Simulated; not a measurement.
# FeGe2: further runs on a relaxed guess

This session takes a relaxed cell of FeGe2 and sets out to see whether it has a gap, which orbitals make up the states near it and how charge is shared and fit an equation of state.

Computed with an electronic-structure code (DFT PBE, scalar-relativistic, plane waves, PAW, unless a step's input says otherwise).

1 further run of the same task is left out (set aside as unsound or not needed).

**1. The structure to begin with**

It takes space group I4/mcm (No. 140, tetragonal). The conventional cell has a = 5.911 Å, b = 5.911 Å, c = 4.941 Å, α = 90.00°, β = 90.00°, γ = 90.00°. Around Fe (site symmetry 422) lie 2 Fe at 2.47 Å and 8 Ge at 2.55 Å. Ge (site symmetry m2m) has 4 Fe at 2.55 Å and 3 Ge at 2.61 to 2.93 Å as nearest neighbours.

As a file:

```cif
data_structure
_symmetry_space_group_name_H-M 'P 1'
_symmetry_Int_Tables_number 1
_cell_length_a 4.8554
_cell_length_b 4.8554
_cell_length_c 4.8554
_cell_angle_alpha 105.007
_cell_angle_beta 105.007
_cell_angle_gamma 118.825
_cell_volume 86.33
loop_
_atom_site_label
_atom_site_type_symbol
_atom_site_fract_x
_atom_site_fract_y
_atom_site_fract_z
_atom_site_occupancy
Fe1 Fe 0.75000 0.75000 0.00000 1
Fe2 Fe 0.25000 0.25000 0.00000 1
Ge1 Ge 0.15619 0.65619 0.81238 1
Ge2 Ge 0.34381 0.15619 0.50000 1
Ge3 Ge 0.65619 0.84381 0.50000 1
Ge4 Ge 0.84381 0.34381 0.18762 1
```

At a tolerance of 0.05 Å it has space group I4/mcm (No. 140); it has 14.39 Å³/atom, an uncorrected energy of -0.06 eV/atom over the elements.

**2. Electronic structure at the relaxed geometry**

Input file input.yaml:

```yaml
crystal:
  lattice:
    - [-2.9555602632, 2.9555602632, 2.4706796016]
    - [2.9555602632, -2.9555602632, 2.4706796016]
    - [2.9555602632, 2.9555602632, -2.4706796016]
  atoms:
    - { symbol: Fe, position: [0.75, 0.75, 0.0], spin: 1.48 }
    - { symbol: Fe, position: [0.25, 0.25, 0.0], spin: 1.48 }
    - { symbol: Ge, position: [0.1561922625, 0.6561922625, 0.8123845251] }
    - { symbol: Ge, position: [0.3438077375, 0.1561922625, 0.5] }
    - { symbol: Ge, position: [0.6561922625, 0.8438077375, 0.5] }
    - { symbol: Ge, position: [0.8438077375, 0.3438077375, 0.1876154749] }
basis:
  ecutwfc: 420
kpoints:
  mp_grid: { grid: [10, 10, 10] }
  band_path:
    path:
      - [[0.0, 0.0, 0.0], [0.0, 0.0, 0.5], [-0.5, 0.5, 0.5], [0.0, 0.0, 0.0], [0.42470013, 0.42470013, -0.42470013]]
      - [[-0.42470013, 0.57529987, 0.42470013], [-0.5, 0.5, 0.5]]
      - [[0.0, 0.0, 0.5], [0.25, 0.25, 0.25], [0.0, 0.5, 0.0], [0.0, 0.0, 0.0]]
    npoints: 14
hamiltonian:
  xc: pbe
scf:
  occupations: { method: gaussian, width: 0.1 }
  n_extra_bands: 15
output:
  forces: true
  stress: true
  eigenvalues: true
  populations: true
  dos: { projected: true, de: 0.02, nscf_kmesh: { grid: [12, 12, 12] } }
  bader: true
  write_density: true
  write_potential: true
  elf: true
  volumetric_format: npy
magnetization:
  spin_polarized: true
checkpoint:
  read: start.run
  write: ck
  compress: false
  write_wavefunctions: false
  write_every: 100000
```

The run is started by

```bash
> dft run input.yaml --threads 1 --pin off --max-ram 2560MiB --backend cpu --events-out ev --progress --plain --runs-dir out
```

Standard output:

```text
Warning: checkpoint.read: spin seed differs: saved 17d7dc325853…, current d444d4df77a6…; the loaded state replaces the seed-built initial guess (but the starting_ns of a DFT+U solve that opens without the state's occupation matrices), so the run may converge into the producing seed's basin, or, where the symmetry group that follows from this deck's starting moments and starting_ns does not hold the saved magnetisation, lose that magnetisation at its first build. Where atoms have moved since the state was saved, this difference can also decide whether moments are moved with them. A self-consistent run of this deck without the state starts from its starting moments and, under a DFT+U term, its starting_ns
Warning: RAYON_NUM_THREADS=1 ignored (pool sized by the plan → 1); use --threads N
scf.n_extra_bands = 15 over 44 filled bands (N_el = 88.0): the run solves 59 bands
Engine: dft, x86_64-unknown-linux-gnu
Pseudopotentials: kind: paw
Pseudopotential: Fe, paw, valence charge 16, recommended cutoff 420 eV (normal), Fe.paw
Pseudopotential: Ge, paw, valence charge 14, recommended cutoff 420 eV (normal), Ge.paw
Functional definition: PBE
  parameter kappa = 0.804
  parameter beta = 0.06672455060314922
  exchange = pbe_x(kappa = kappa, mu = beta*pi^2/3)
  correlation = pbe_c(beta = beta)
Crystal: 6 atoms, lattice volume = 86.329 Å³
Basis set: ecut = 420 eV, 1657 PW (Γ), exchange–correlation on 72×72×72 points (8 copies of the dense FFT grid, shifted against one another)
Bands: 59, of which v1, the nominal top of the filled ones, is band 44 counted from 1 (43 counted from 0)
Symmetry: 16 space group operations
Space group: I4/mcm (ITA 140), of the structure as read, at distance tolerance 4.4e-5 Å
Magnetic group: BNS 140.541 (UNI 1201), of the structure as read, at distance tolerance 4.4e-5 Å
k-points: 102 of 1000
Non-local potential: Fe, projectors of the file, l = 0: 3, l = 1: 2, l = 2: 3, l = 3: 1
Non-local potential: Ge, projectors of the file, l = 0: 2, l = 1: 2, l = 2: 3, l = 3: 1
PAW form: soft (Blöchl's): semilocal exchange-correlation on the pseudo side does not see the compensation charge
PAW one-centre angular grid: Fe, 590 points (default); XC on 64 Gauss nodes
PAW one-centre angular grid: Ge, 590 points (default); XC on 64 Gauss nodes
Initial density: read from a saved state, or passed on in memory by an earlier SCF of this step, an earlier step, the calling program or the single point that the run made first
Stability of the state it starts from, as read at its close in the collinear treatment: not read negative (Ritz values of 1 − χ₀K, real part plus size of imaginary part, from 0.65 to 1.0, by its mixing steps under the symmetry group of the SCF that read it); its run was given moments
Starting moments: Σ|m| = 2.96 μB on 2 of 6 sites; this step starts from the density that it was given
Initial wavefunctions: pseudopotential atomic-orbital guess
Functional: x = pbe(κ = 0.804, μ = 0.2195149727645171), c = pbe(β = 0.06672455060314922)
iter 1 solved again at ethr=3.80e-8 eV; its pass at ethr=3.10e-3 eV (dr2=3.34e-5 eV) is discarded
SCF iter   1: F=—  HF=-26141.268547 eV  |F-HF|=—  |Δ(HF+E_count)|=         —  Δρ=1.67e-7 (↑1.67e-7 ↓1.58e-7)  dr2=4.63e-11  dr2_m=1.68e-12  M=2.430 μB ∫|m|=3.051 μB  β_m=0.30  ethr=3.80e-8  ⟨swp⟩=3.0  Hψ=68239  notcnv=0
eigensolver tolerance schedule: the retry pair's looser diagonalisation over-reported the residual by 721962.56 of it (diagonalisation noise at an unbounded share of the residual, at the tolerance the schedule requests for it); recorded, not acted on — ethr = c·dr2/N_el stays at c = 1.0e-1
preconditioner: auto → Kerker (q_TF=auto, 2.737 Å⁻¹)  [metal: Δε(μ)=0.005 eV  Ē_g=20.646 eV  σ=0.100 eV  W_gap=0.03  n_scr=34 (ndim 8)  ℏωp=33.9 eV  f_vac=0.000  D(μ)=2.96/eV (n_scr^D=16)]
spin=Collinear: Kerker preconditioning applied to the charge; magnetization (m = ρ↑ − ρ↓) channel mixes plain (no charge-response kernel on spin).
SCF iter   2: F=-26141.268547 eV  HF=-26141.268547 eV  |F-HF|=5.46e-11  |Δ(HF+E_count)|=   3.24e-8  Δρ=1.26e-7 (↑1.14e-7 ↓1.26e-7)  dr2=3.81e-11  dr2_m=1.53e-13  M=2.430 μB ∫|m|=3.051 μB  ethr=1.00e-12  ⟨swp⟩=9.2  Hψ=66836  notcnv=0
SCF 1 converged in 2 iterations: F = -26141.268547 eV  dr2 = 3.81e-11
NSCF: frozen V_eff on 115 k-points
NSCF: frozen V_eff on 163 k-points
SCF converged after 2 iterations
Magnetization: 2.4303 μB (45.2152 up, 42.7848 down)
Absolute magnetization: 3.0528 μB (∫|ρ↑−ρ↓|, with the PAW one-centre terms)
Spin contamination: 0.1185 ħ² per cell (⟨S²⟩ above its minimum at these occupations)
Per-site moments (μB) at R_I (Å): [(1.344661203149337, 1.01915533566), (1.3446612031493372, 1.01915533566), (-0.04010714728942673, 1.0523757666910105), (-0.040107147289426937, 1.0523757666910107), (-0.04010714728942726, 1.0523757666910103), (-0.040107147289427186, 1.0523757666910103)]
Free energy (F): -26141.268547 eV
Harris-Foulkes:  -26141.268547 eV  (|F-HF|=5.46e-11)
Internal energy: -26141.253751 eV  (E = F + TS)
E sigma→0 (E₀):  -26141.261149 eV
Entropy (-TS):   -0.014797 eV (-2.466 meV/atom)
Fermi energy:    15.046547 eV
--- Per-component energies (eV) ---
  E_band       = -779.537899
  E_kinetic    = 1156.136187
  E_local      = -12738.681937  (includes V_loc(G=0)·N_el)
  E_nonlocal   = 2106.203451
  E_hartree    = 5554.077149
  E_xc         = -541.899515
  E_vxc        = -567.395383  (∫ρ·V_xc dr)
  E_paw        = -10809.172452  (= ΣΔE_a)
  E_vpaw       = -1843.957472  (= ΣTr[D̂ρ^β])
  E_aug_tail   = 0.002547  (compensation charges beyond the density's cutoff)
  E_ewald      = -10867.919181
  E_smearing   = -0.014797  (= −TS)
  E_closure    = 0.000000  (closes the sum)
  Σ components = -26141.268547   (vs F -26141.268547, Δ=0.00e0)
--- Forces (eV/Å), atoms counted from 1 ---
  atom   1  Fe     0.00000000     0.00000000     0.00000000
  atom   2  Fe     0.00000000     0.00000000     0.00000000
  atom   3  Ge    -0.00056149    -0.00056149    -0.00000000
  atom   4  Ge    -0.00056149     0.00056149     0.00000000
  atom   5  Ge     0.00056149    -0.00056149     0.00000000
  atom   6  Ge     0.00056149     0.00056149     0.00000000
  max |Σ_I F_I| component: 4.16e-17 eV/Å
--- Stress (GPa, compression-positive) ---
       -0.016245       0.000000       0.000000
        0.000000      -0.016245       0.000000
        0.000000       0.000000       0.004207
  P = ⅓ Tr σ = -0.0094 GPa (-0.094 kbar)
--- Band table (eV; the first three rows and the last of 204) ---
  k-point 0 ↑: bands = ["-72.6395", "-72.6063", "-39.0989", "-38.8255", "-38.5912", "-38.5912", "-38.5614", "-38.5614", "-9.6928", "-9.6766", "-9.6716", "-9.6573", "-9.6434", "-9.6434", "-9.6406", "-9.6406", "-9.6131", "-9.5980", "-9.5903", "-9.5901", "-9.5901", "-9.5736", "-9.5665", "-9.5665", "-9.5641", "-9.5266", "-9.5266", "-9.5255", "1.5776", "7.6210", "8.5634", "8.5634", "10.8446", "10.8446", "11.0984", "11.1003", "11.7394", "12.3839", "12.6002", "12.6002", "12.9147", "13.0507", "13.5489", "13.7885", "13.8938", "13.8938", "15.1404", "15.1404", "15.5101", "15.5375", "19.2953", "20.3742", "20.3742", "20.4334", "21.9814", "23.2603", "26.3028", "26.3028", "28.7842"]
  k-point 1 ↑: bands = ["-72.6395", "-72.6063", "-39.0989", "-38.8255", "-38.5912", "-38.5912", "-38.5614", "-38.5614", "-9.6941", "-9.6797", "-9.6770", "-9.6558", "-9.6432", "-9.6419", "-9.6408", "-9.6366", "-9.6089", "-9.5971", "-9.5953", "-9.5928", "-9.5836", "-9.5720", "-9.5687", "-9.5679", "-9.5631", "-9.5333", "-9.5261", "-9.5193", "1.6624", "7.3990", "8.3281", "8.5946", "10.3867", "10.8636", "11.3295", "11.5536", "11.6271", "12.2220", "12.4199", "12.7319", "12.7838", "13.1766", "13.5907", "13.8832", "13.8845", "14.2149", "15.1066", "15.4869", "15.7018", "15.7221", "19.2174", "19.3804", "19.7129", "21.5933", "22.8023", "23.1799", "25.4637", "26.1983", "28.2562"]
  k-point 2 ↑: bands = ["-72.6395", "-72.6063", "-39.0989", "-38.8255", "-38.5914", "-38.5911", "-38.5614", "-38.5613", "-9.6991", "-9.6872", "-9.6836", "-9.6516", "-9.6422", "-9.6412", "-9.6382", "-9.6299", "-9.6064", "-9.5994", "-9.5988", "-9.5896", "-9.5753", "-9.5732", "-9.5714", "-9.5688", "-9.5613", "-9.5391", "-9.5244", "-9.5150", "1.9149", "6.6886", "7.9455", "8.6820", "10.2750", "10.9130", "11.2197", "11.6688", "11.8186", "11.9505", "12.2715", "12.5286", "12.9297", "13.5282", "13.5959", "13.8610", "13.8865", "14.9615", "15.1784", "16.1605", "16.3075", "16.3247", "18.2762", "18.9834", "19.6646", "22.3973", "22.8511", "22.9345", "25.2284", "26.3128", "26.9168"]
  k-point 101 ↓: bands = ["-71.0923", "-71.0578", "-37.3524", "-37.2059", "-37.2059", "-37.1735", "-37.1735", "-37.0572", "-9.7213", "-9.7198", "-9.7142", "-9.6778", "-9.6370", "-9.6370", "-9.6249", "-9.6249", "-9.6172", "-9.6125", "-9.6125", "-9.5807", "-9.5805", "-9.5761", "-9.5688", "-9.5688", "-9.5662", "-9.5540", "-9.5347", "-9.5347", "5.0236", "5.3943", "5.3943", "6.7712", "8.3166", "8.6838", "11.8848", "11.8848", "12.9738", "13.0298", "13.7755", "14.4229", "14.4972", "15.1118", "15.5939", "15.5939", "16.2908", "16.3572", "17.7892", "17.7892", "18.6220", "18.6220", "18.7756", "20.9199", "20.9199", "21.6392", "22.1164", "24.5378", "25.7084", "25.9177", "25.9177"]
--- Löwdin populations: 6 sites ---
  site symbol       q [e]    m [muB]
     0     Fe     15.6211     1.3686
     1     Fe     15.6211     1.3686
     2     Ge     14.1035    -0.0737
     3     Ge     14.1035    -0.0737
     4     Ge     14.1035    -0.0737
     5     Ge     14.1035    -0.0737
  spilling = 0.003907 (of n_electrons = 88.000000)
--- Bader charges: 6 sites ---
  site symbol  charge [e]  shift [e]    m [muB]
     0     Fe     -0.0426     0.0007     1.3640
     1     Fe     -0.0427     0.0007     1.3640
     2     Ge      0.0213     0.0003    -0.0744
     3     Ge      0.0213     0.0003    -0.0744
     4     Ge      0.0213     0.0003    -0.0744
     5     Ge      0.0213     0.0003    -0.0744
  estimated error of the sums over rays = 3.2e-4 e
```

Run time: 6.1 min. Hardware: 1 thread of Intel Xeon at 2.50GHz (Skylake/Cascade Lake), shared host; peak memory 0.94 GiB.

start.run is the saved state of the run that this one goes on from.

Site by site:

```
atom  moment in the atom's sphere (μB)  Löwdin electrons  Bader charge (e)  Bader volume (Å³)
 Fe1                              1.34             15.62             -0.04               11.7
 Fe2                              1.34             15.62             -0.04               11.7
 Ge3                             -0.04             14.10             +0.02               15.7
 Ge4                             -0.04             14.10             +0.02               15.7
 Ge5                             -0.04             14.10             +0.02               15.7
 Ge6                             -0.04             14.10             +0.02               15.7
```

The Löwdin counts miss 0.34 of the 88 electrons, which the atomic orbitals do not span, so they are no charges.


```tsv
point	band 41 dn	band 42 dn	band 45 up	band 43 dn	band 44 dn	band 46 up	band 45 dn	band 46 dn
Γ	-1.98	-1.72	-1.15	-0.54	-0.39	-1.15	0.68	0.68
X	-1.06	-1.06	-1.16	-0.44	0.54	0.76	0.69	1.44
M	-0.55	0.07	0.42	0.55	0.55	1.25	1.24	1.31
Γ	-1.98	-1.72	-1.15	-0.54	-0.39	-1.15	0.68	0.68
Z	-0.45	0.43	0.32	0.43	0.46	0.78	0.75	1.22
Z0	-0.45	0.43	0.32	0.43	0.46	0.78	0.75	1.22
M	-0.55	0.07	0.42	0.55	0.55	1.25	1.24	1.31
X	-1.06	-1.06	-1.16	-0.44	0.54	0.76	0.69	1.44
P	-1.03	-1.03	0.84	-0.39	-0.39	0.84	1.47	1.47
N	-0.65	-0.65	0.19	0.13	0.13	0.19	0.86	0.86
Γ	-1.98	-1.72	-1.15	-0.54	-0.39	-1.15	0.68	0.68
```

States per cell in windows of 1 eV, from dos.tsv and pdos.tsv (zero at the Fermi level):

| from | to | total | Fe 3d | Ge 4s | Ge 4p |
| --- | --- | --- | --- | --- | --- |
| -8 | -7 | 1.79 | 0.20 | 1.22 | 0.30 |
| -7 | -6 | 0.59 | 0.08 | 0.36 | 0.12 |
| -6 | -5 | 1.45 | 0.25 | 0.12 | 0.97 |
| -5 | -4 | 2.59 | 0.68 | 0.27 | 1.48 |
| -4 | -3 | 3.49 | 1.59 | 0.28 | 1.46 |
| -3 | -2 | 6.10 | 3.82 | 0.19 | 1.92 |
| -2 | -1 | 6.72 | 5.01 | 0.17 | 1.39 |
| -1 | 0 | 3.54 | 2.40 | 0.15 | 0.87 |
| 0 | 1 | 4.04 | 2.71 | 0.34 | 0.88 |
| 1 | 2 | 3.04 | 1.21 | 0.51 | 1.19 |
| 2 | 3 | 2.64 | 0.64 | 0.36 | 1.42 |
| 3 | 4 | 2.61 | 0.39 | 0.22 | 1.65 |
| 4 | 5 | 3.07 | 0.29 | 0.19 | 2.07 |
| 5 | 6 | 3.18 | 0.22 | 0.09 | 2.25 |

Below -8 eV lie 62 or so more states.

Axes a, b and c in the maps are those of this run's conventional cell (a, b, c = 5.911, 5.911, 4.941 Å).

Density in a lattice plane of the grid's cell (edges 5.91 and 5.91 Å, at 0.000 of the third edge), which holds Ge.

Ten even steps from ' ' (0.12 e/Å³) to '@' (47.03 e/Å³):
```
                                                
              ..--::                            
              ==@@##..                          
              ::++--..                          
                                                
                                      ::++--..  
                                      ==@@##..  
                                      ..--::    
                                                
                                                
                                                
      ::--..                                    
    ..##@@==                                    
    ..--++::                                    
                                                
                            ..--++::            
                            ..##@@==            
                              ::--..            
                                                
                                                
```
Columns run along the first of these edges and rows up along the second, over one cell in 24 and 20 even steps from the bottom left corner. Atoms in the plane (fractional): Ge at (0.66, 0.16), Ge at (0.16, 0.34), Ge at (0.84, 0.66), Ge at (0.34, 0.84).

ELF in the same plane.

Ten even steps from ' ' (0.01) to '@' (0.73):
```
======**##**++==----++**%%%%##++========++======
====++**##++--..    ::==****++--::::--==++++++++
++==++****++::      ..==++++--....::--++****##**
**++==++++==::      ..==++==::..::--====++++****
++++------====--::::==++++++------====--::::==++
++==::..::--====++++******++==++++==::      ..==
++++--....::--++****##**++==++****++::      ..==
****++--::::--==++++++++====++**##++--..    ::==
%%%%##++========++============**##**++==----++**
@@%%**++++++++****++==========++****++++++++**%%
%%**++----==++**##**============++========++##%%
**==::    ..--++##**++====++++++++==--::::--++**
++==..      ::++****++==++**##****++--::....--++
++==..      ::==++++==++******++++====--::..::==
++++==::::--====------++++++==::::--====------++
******++++====--::..::==++==..      ::==++++==++
++**##****++--::....--++++==..      ::++****++==
==++++++++==--::::--++****==::    ..--++##**++==
========++========++##%%%%**++----==++**##**====
======++****++++++++**%%@@%%**++++++++****++====
```
Columns run along the first of these edges and rows up along the second, over one cell in 24 and 20 even steps from the bottom left corner. Atoms in the plane (fractional): Ge at (0.66, 0.16), Ge at (0.16, 0.34), Ge at (0.84, 0.66), Ge at (0.34, 0.84).

Both are smooth fields of the valence electrons: close to the nuclei they are not physical.

Spin density (up less down) in a lattice plane of the grid's cell (edges 5.91 and 5.91 Å, at 0.000 of the third edge), which holds Ge.

Ten even steps from '0' (-0.02 e/Å³) to '9' (0.00 e/Å³):
```
887411268998778887655678
776300489999889998765556
565422687798889999753223
356545788986678998753101
467777776532467777777532
678998753001355555789986
889999753223565422697798
889998765456776300489999
778887655678887420268998
677875434688788643457877
789986202478887655678887
899998400367765456789998
889779622456532235799998
668998755555310035789987
423577777776423567777776
310135789987668988754565
532235799998889778622456
765556789998899998400367
887655678887789986211478
788643457877677875434688
```
Columns run along the first of these edges and rows up along the second, over one cell in 24 and 20 even steps from the bottom left corner. Atoms in the plane (fractional): Ge at (0.66, 0.16), Ge at (0.16, 0.34), Ge at (0.84, 0.66), Ge at (0.34, 0.84).

Maxima of ELF outside the ion cores: 0.73 on the Ge–Ge line, 1.3 Å from Ge; 0.54 beside Ge, off the lines to its neighbours, 1.2 Å from Ge.

(Continued in part 2 of 3.)
